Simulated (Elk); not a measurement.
# NbTe (P-6m2) in Elk: further runs

The runs below take NbTe through band structure, with PBEsol, LDA, PBE, TB-mBJ.

All numbers are computed with Elk 11.2.3 (patched build); they aren't measurements. Logs are shortened: lines on timing, memory, paths and dates and some standing lists are left out, and cuts for length are marked.

### Step 1. The crystal as given

It takes space group P-6m2 (No. 187, hexagonal). Conventional cell: a = 3.703 Å, b = 3.703 Å, c = 3.694 Å, α = 90.00°, β = 90.00°, γ = 120.00°. Around Te (site symmetry -6m2) lie 6 Nb at 2.83 Å. Around Nb (site symmetry -6m2) lie 6 Te at 2.83 Å.

The cell comes from a database or a generator and needn't be the stable form of this composition.

### Step 2. Band structure, PBEsol

elk.in reads:

```
tasks
  0
  21

xctype
  22

rgkmax
  8.0

gmaxvr
  14.0

lmaxapw
  10

lmaxo
  10

nrmtscf
  1.5

nempty
  8

epspot
  1e-06

epsengy
  1e-05

maxscl
  120

stype
  3

swidth
  0.001837466

tforce
  .true.

plot1d
  8 80
  0.0 0.0 0.0
  0.5 0.0 0.0
  0.3333333333 0.3333333333 0.0
  0.0 0.0 0.0
  0.0 0.0 0.5
  0.5 0.0 0.5
  0.3333333333 0.3333333333 0.5
  0.0 0.0 0.5

sppath
  './'

avec
  6.99760743718 0.00000000000 0.00000000000
  -3.49880371859 6.06010580639 0.00000000000
  0.00000000000 0.00000000000 6.98104703658

atoms
  2
  'Te.in'
  1
  0.6666666667 0.3333333333 0.0000000000   0.000 0.000 0.000
  'Nb.in'
  1
  0.0000000000 0.0000000000 0.5000000000   0.000 0.000 0.000

ngridk
  8 8 7
```

Te.in reads:

```
 'Te'                                       : spsymb
 'tellurium'                                : spname
  -52.0000                                  : spzn
   232600.5708                              : spmass
  0.277350E-06    2.5000    40.9670    600    : rminsp, rmt, rmaxsp, nrmt
  17                                        : nstsp
   1   0   1   2.00000  T                   : nsp, lsp, ksp, occsp, spcore
   2   0   1   2.00000  T
   2   1   1   2.00000  T
   2   1   2   4.00000  T
   3   0   1   2.00000  T
   3   1   1   2.00000  T
   3   1   2   4.00000  T
   3   2   2   4.00000  T
   3   2   3   6.00000  T
   4   0   1   2.00000  T
   4   1   1   2.00000  T
   4   1   2   4.00000  T
   4   2   2   4.00000  F
   4   2   3   6.00000  F
   5   0   1   2.00000  F
   5   1   1   2.00000  F
   5   1   2   2.00000  F
   1                                        : apword
    0.1500   0  F                           : apwe0, apwdm, apwve
   0                                        : nlx
   5                                        : nlorb
   0   2                                    : lorbl, lorbord
    0.1500   0  F                           : lorbe0, lorbdm, lorbve
    0.1500   1  F
   1   2                                    : lorbl, lorbord
    0.1500   0  F                           : lorbe0, lorbdm, lorbve
    0.1500   1  F
   2   2                                    : lorbl, lorbord
    0.1500   0  F                           : lorbe0, lorbdm, lorbve
    0.1500   1  F
   2   2                                    : lorbl, lorbord
    0.1500   0  F                           : lorbe0, lorbdm, lorbve
   -1.5022   0  T
   0   2                                    : lorbl, lorbord
    0.1500   0  F                           : lorbe0, lorbdm, lorbve
   -0.5594   0  T
```

Nb.in reads:

```
 'Nb'                                       : spsymb
 'niobium'                                  : spname
  -41.0000                                  : spzn
   169357.9704                              : spmass
  0.312348E-06    2.5000    48.5558    600    : rminsp, rmt, rmaxsp, nrmt
  15                                        : nstsp
   1   0   1   2.00000  T                   : nsp, lsp, ksp, occsp, spcore
   2   0   1   2.00000  T
   2   1   1   2.00000  T
   2   1   2   4.00000  T
   3   0   1   2.00000  T
   3   1   1   2.00000  T
   3   1   2   4.00000  T
   3   2   2   4.00000  T
   3   2   3   6.00000  T
   4   0   1   2.00000  F
   4   1   1   2.00000  F
   4   1   2   4.00000  F
   4   2   2   3.00000  F
   4   2   3   1.00000  F
   5   0   1   1.00000  F
   1                                        : apword
    0.1500   0  F                           : apwe0, apwdm, apwve
   0                                        : nlx
   6                                        : nlorb
   0   2                                    : lorbl, lorbord
    0.1500   0  F                           : lorbe0, lorbdm, lorbve
    0.1500   1  F
   1   2                                    : lorbl, lorbord
    0.1500   0  F                           : lorbe0, lorbdm, lorbve
    0.1500   1  F
   2   2                                    : lorbl, lorbord
    0.1500   0  F                           : lorbe0, lorbdm, lorbve
    0.1500   1  F
   0   2                                    : lorbl, lorbord
    0.1500   0  F                           : lorbe0, lorbdm, lorbve
   -2.1446   0  T
   1   2                                    : lorbl, lorbord
    0.1500   0  F                           : lorbe0, lorbdm, lorbve
   -1.2440   0  T
   2   2                                    : lorbl, lorbord
    0.1500   0  F                           : lorbe0, lorbdm, lorbve
   -0.1141   0  T
```

Potentials or basis: APW+lo.

On the command line:

```
OMP_NUM_THREADS=2 elk
```

INFO.OUT:

```text
┌─────────────────────────┐
│ Elk code version 11.2.3 │
└─────────────────────────┘

All units are atomic (Hartree, Bohr, etc.)

┌─────────────────────────────────────────────────┐
│ Ground-state run starting from atomic densities │
└─────────────────────────────────────────────────┘

Lattice vectors :
   6.997607437       0.000000000       0.000000000
  -3.498803719       6.060105806       0.000000000
   0.000000000       0.000000000       6.981047037

Reciprocal lattice vectors :
  0.8979048001      0.5184055780      -0.000000000
   0.000000000       1.036811156       0.000000000
   0.000000000      -0.000000000      0.9000348048

Unit cell volume      :    296.0399663
Brillouin zone volume :   0.8378943443

Muffin-tin inner radius fraction :   0.1000000000E-01

Nuclei treated as point charges

Species : 1 (Te)
 parameters loaded from : Te.in
 name : tellurium
 nuclear charge    :   -52.00000000
 electronic charge :    52.00000000
 atomic mass :    232600.5708
 muffin-tin radius :    2.500000000
 number of radial points in muffin-tin :    897
 inner part over the whole radius :   0.9872005277E-02
 number on inner part of muffin-tin    :    645
 approximate nuclear radius :   0.8944870508E-04
 number of mesh points to nuclear radius :    338
 atomic positions (lattice), magnetic fields (Cartesian) :
  1 :   0.00000000  0.00000000  0.00000000    0.00000000  0.00000000  0.00000000

Species : 2 (Nb)
 parameters loaded from : Nb.in
 name : niobium
 nuclear charge    :   -41.00000000
 electronic charge :    41.00000000
 atomic mass :    169357.9704
 muffin-tin radius :    2.500000000
 number of radial points in muffin-tin :    897
 inner part over the whole radius :   0.9842799378E-02
 number on inner part of muffin-tin    :    643
 approximate nuclear radius :   0.8268951942E-04
 number of mesh points to nuclear radius :    330
 atomic positions (lattice), magnetic fields (Cartesian) :
  1 :   0.33333333  0.66666667  0.50000000    0.00000000  0.00000000  0.00000000

Total number of atoms per unit cell :    2
Total muffin-tin volume :    130.8996939
 ratio of muffin-tin to unit cell volume :   0.4421689934

Spin treatment :
 spin-unpolarised

Number of Bravais lattice symmetries :   24
Number of crystal symmetries         :   12
Crystal has no inversion symmetry
[... 90 lines left out ...]
 interstitial                :    4.449713736
 muffin-tins (core leakage)
  species : 1 (Te)
   atom 1                    :    49.93725400     (  0.7463765948E-03)
  species : 2 (Nb)
   atom 1                    :    38.61303227     (  0.9916204284E-06)
 total in muffin-tins        :    88.55028626
 total calculated charge     :    92.99924809
 total charge                :    93.00000000
 error                       :   0.7519056774E-03

┌─────────────────┐
│ Loop number : 2 │
└─────────────────┘

Energies :
 Fermi                       :     0.26564588804185
 sum of occupied eigenvalues :     -6394.7997354779
 electron kinetic            :      11131.695920565
 core electron kinetic       :      10885.509219059
 Coulomb                     :     -21454.938968183
 Coulomb potential           :     -17141.201450068
 nuclear-nuclear             :     -1169.0125517612
 electron-nuclear            :     -23455.851579321
 Madelung                    :     -12884.338243149
 xc potential                :     -385.29420597517
 exchange                    :     -284.44651523838
 correlation                 :     -5.6081680958839
 electron entropic           :    -0.48035122625686E-03
 total energy                :     -10613.298211303
[... 9 lines left out ...]
Charges :
 core                        :    64.00000000
 valence                     :    29.00000000
 interstitial                :    4.445693281
 muffin-tins (core leakage)
  species : 1 (Te)
   atom 1                    :    49.93306695     (  0.7460696947E-03)
  species : 2 (Nb)
   atom 1                    :    38.62123977     (  0.9881639293E-06)
 total in muffin-tins        :    88.55430672
 total calculated charge     :    92.99924840
 total charge                :    93.00000000
 error                       :   0.7515988353E-03

RMS change in Kohn-Sham potential (target) :   0.9046917990E-01 (  0.1000000000E-05)
Absolute change in total energy (target)   :   0.1249688690     (  0.1000000000E-04)

[... 13 loops left out; their totals and residuals stand in TOTENERGY.OUT and RMSDVS.OUT ...]

┌──────────────────┐
│ Loop number : 16 │
└──────────────────┘

Energies :
 Fermi                       :     0.39542052467564
 sum of occupied eigenvalues :     -6384.5955810124
 electron kinetic            :      11135.720633026
 core electron kinetic       :      10885.804702938
 Coulomb                     :     -21457.859810965
 Coulomb potential           :     -17138.768051109
 nuclear-nuclear             :     -1169.0125517612
 electron-nuclear            :     -23464.329313770
 Madelung                    :     -12888.475785410
 xc potential                :     -381.54816292889
 exchange                    :     -284.67242212780
 correlation                 :     -5.6093934508555
 electron entropic           :    -0.42027513343005E-03
 total energy                :     -10612.421413793
[... 9 lines left out ...]
Charges :
 core                        :    64.00000000
 valence                     :    29.00000000
 interstitial                :    4.239100091
 muffin-tins (core leakage)
  species : 1 (Te)
   atom 1                    :    49.83267714     (  0.7140221491E-03)
  species : 2 (Nb)
   atom 1                    :    38.92822277     (  0.8718320039E-06)
 total in muffin-tins        :    88.76089991
 total calculated charge     :    92.99928075
 total charge                :    93.00000000
 error                       :   0.7192511150E-03

RMS change in Kohn-Sham potential (target) :   0.8731205762E-08 (  0.1000000000E-05)
Absolute change in total energy (target)   :   0.5774156307E-05 (  0.1000000000E-04)

Convergence targets achieved

┌──────────────────┐
│ Loop number : 17 │
└──────────────────┘

Energies :
 Fermi                       :     0.39542053260289
 sum of occupied eigenvalues :     -6384.5955802638
 electron kinetic            :      11135.720633221
 core electron kinetic       :      10885.804702834
 Coulomb                     :     -21457.859810670
 Coulomb potential           :     -17138.768050712
 nuclear-nuclear             :     -1169.0125517612
 electron-nuclear            :     -23464.329313529
 Madelung                    :     -12888.475785315
 xc potential                :     -381.54816277335
 exchange                    :     -284.67242212522
 correlation                 :     -5.6093934503319
 electron entropic           :    -0.42027513763611E-03
 total energy                :     -10612.421413300
[... 9 lines left out ...]
Charges :
 core                        :    64.00000000
 valence                     :    29.00000000
 interstitial                :    4.239100055
 muffin-tins (core leakage)
  species : 1 (Te)
   atom 1                    :    49.83267716     (  0.7140221513E-03)
  species : 2 (Nb)
   atom 1                    :    38.92822278     (  0.8718316025E-06)
 total in muffin-tins        :    88.76089995
 total calculated charge     :    92.99928075
 total charge                :    93.00000000
 error                       :   0.7192511175E-03

┌──────────────────────────────┐
│ Self-consistent loop stopped │
└──────────────────────────────┘

Warning : core states of species 1 leak from the muffin-tin :   0.7140221513E-03

Wrote STATE.OUT

Warning : forces can be off the total's slope at a low rgkmax or by a GGA

Forces :
 species :    1 (Te)
  atom :    1
   Hellmann-Feynman          :     0.00000000    0.00000000    0.00000000
   IBS                       :    -0.00000000    0.00000000    0.00000000
   total force               :    -0.00000000    0.00000000    0.00000000
   total magnitude           :     0.00000000
 species :    2 (Nb)
  atom :    1
   Hellmann-Feynman          :     0.00000000    0.00000000    0.00000000
   IBS                       :    -0.00000000   -0.00000000    0.00000000
   total force               :     0.00000000    0.00000000    0.00000000
   total magnitude           :     0.00000000
```

It took 46 s on 2 threads of Arm Neoverse V1, shared host; peak memory 0.13 GiB.

What came out:

- Free energy: -288778.6981 eV
- Band gap along the path: none (metal or under the smearing width)
- Density of states at the Fermi level: 1.39 states/eV per cell

Levels at the corners of the path, in eV from the Fermi level:
```csv
point,band 13,band 14,band 15,band 16,band 17,band 18
Γ,-3.02,-2.36,0.14,0.14,2.44,2.44
M,-2.66,-2.61,-0.20,1.24,1.49,3.03
K,-3.78,-0.96,-0.13,0.18,0.39,4.63
Γ,-3.02,-2.36,0.14,0.14,2.44,2.44
A,-2.63,-0.98,-0.98,0.65,1.64,1.64
L,-4.27,-1.39,1.16,1.25,1.79,2.76
H,-4.49,-1.12,1.11,1.67,2.07,2.79
A,-2.63,-0.98,-0.98,0.65,1.64,1.64
```

Caveat: spin-orbit coupling is left out, which moves the levels of the heavy elements; some core charge leaks from the spheres.

### Step 3. Band structure, LDA

elk.in, as its differences from that of step 2:

```diff
@@ -5,3 +5,3 @@
 xctype
-  22
+  3
```

Te.in is that of step 2.

Nb.in is that of step 2.

Potentials or basis: APW+lo.

On the command line:

```
OMP_NUM_THREADS=2 elk
```

INFO.OUT:

```text
┌─────────────────────────┐
│ Elk code version 11.2.3 │
└─────────────────────────┘

All units are atomic (Hartree, Bohr, etc.)

┌─────────────────────────────────────────────────┐
│ Ground-state run starting from atomic densities │
└─────────────────────────────────────────────────┘

Lattice vectors :
   6.997607437       0.000000000       0.000000000
  -3.498803719       6.060105806       0.000000000
   0.000000000       0.000000000       6.981047037

Reciprocal lattice vectors :
  0.8979048001      0.5184055780      -0.000000000
   0.000000000       1.036811156       0.000000000
   0.000000000      -0.000000000      0.9000348048

Unit cell volume      :    296.0399663
Brillouin zone volume :   0.8378943443

Muffin-tin inner radius fraction :   0.1000000000E-01

Nuclei treated as point charges

Species : 1 (Te)
 parameters loaded from : Te.in
[... 242 lines left out ...]
 Coulomb                     :     -21450.791847324
 Coulomb potential           :     -17131.779396091
 nuclear-nuclear             :     -1169.0125517612
 electron-nuclear            :     -23457.178567957
 Madelung                    :     -12884.902149278
 xc potential                :     -378.63324791834
 exchange                    :     -276.75442799180
 correlation                 :     -8.8025294185514
 electron entropic           :    -0.41884135027226E-03
 total energy                :     -10607.753811972
[... 9 lines left out ...]
Charges :
 core                        :    64.00000000
 valence                     :    29.00000000
 interstitial                :    4.204259609
 muffin-tins (core leakage)
  species : 1 (Te)
   atom 1                    :    49.85641066     (  0.7242130377E-03)
  species : 2 (Nb)
   atom 1                    :    38.93932973     (  0.8740923718E-06)
 total in muffin-tins        :    88.79574039
 total calculated charge     :    92.99927043
 total charge                :    93.00000000
 error                       :   0.7295702543E-03

┌──────────────────────────────┐
│ Self-consistent loop stopped │
└──────────────────────────────┘

Warning : core states of species 1 leak from the muffin-tin :   0.7242130377E-03

Wrote STATE.OUT

Forces :
 species :    1 (Te)
  atom :    1
   Hellmann-Feynman          :     0.00000000    0.00000000    0.00000000
   IBS                       :    -0.00000000   -0.00000000    0.00000000
   total force               :     0.00000000   -0.00000000    0.00000000
   total magnitude           :     0.00000000
 species :    2 (Nb)
  atom :    1
   Hellmann-Feynman          :     0.00000000   -0.00000000    0.00000000
   IBS                       :    -0.00000000    0.00000000    0.00000000
   total force               :    -0.00000000    0.00000000    0.00000000
   total magnitude           :     0.00000000
```

stdout:

```text
┌─────────────────────────────────┐
│ Elk code version 11.2.3 started │
└─────────────────────────────────┘

┌──────────────────┐
│ Current task : 0 │
└──────────────────┘

Info(findsymcrys): atomic basis shift (lattice) :
  0.3333333333      0.6666666667       0.000000000
See GEOMETRY.OUT for new atomic positions

┌───────────────────┐
│ Current task : 21 │
└───────────────────┘

Info(bandstr):
 Band structure plot written to BAND_Sss_Aaaaa.OUT
 for all species and atoms

 Columns in the file are :
  distance, eigenvalue, total atomic character, l character (l = 0...3)

 Fermi energy is at zero in plot

 Vertex location lines written to BANDLINES.OUT

┌──────────────────┐
│ Elk code stopped │
└──────────────────┘
```

BANDLINES.OUT:

```text
0.000000000      -3.531535639
   0.000000000       2.442711390

  0.5184055781      -3.531535639
  0.5184055781       2.442711390

  0.8177071781      -3.531535639
  0.8177071781       2.442711390

   1.416310378      -3.531535639
   1.416310378       2.442711390

   1.866327780      -3.531535639
   1.866327780       2.442711390

   2.384733359      -3.531535639
   2.384733359       2.442711390

   2.684034959      -3.531535639
   2.684034959       2.442711390

   3.282638159      -3.531535639
   3.282638159       2.442711390
```

It took 46 s on 2 threads of Arm Neoverse V1, shared host; peak memory 0.13 GiB.

What came out:

- Free energy: -288651.6862 eV
- Band gap along the path: none (metal or under the smearing width)
- Density of states at the Fermi level: 1.38 states/eV per cell

Levels at the corners of the path, in eV from the Fermi level:
```tsv
point	band 12	band 13	band 14	band 15	band 16	band 17	band 18	band 19
Γ	-3.17	-3.00	-2.36	0.14	0.14	2.43	2.43	2.75
M	-3.85	-2.63	-2.61	-0.20	1.23	1.47	3.02	3.83
K	-5.43	-3.79	-0.94	-0.13	0.17	0.39	4.60	6.54
Γ	-3.17	-3.00	-2.36	0.14	0.14	2.43	2.43	2.75
A	-2.63	-2.63	-0.97	-0.97	0.63	1.63	1.63	5.31
L	-5.87	-4.26	-1.34	1.15	1.23	1.78	2.75	4.45
H	-5.74	-4.46	-1.09	1.10	1.64	2.07	2.78	3.41
A	-2.63	-2.63	-0.97	-0.97	0.63	1.63	1.63	5.31
```

Caveat: spin-orbit coupling is left out, which moves the levels of the heavy elements; some core charge leaks from the spheres.

(Continued in part 2 of 2.)
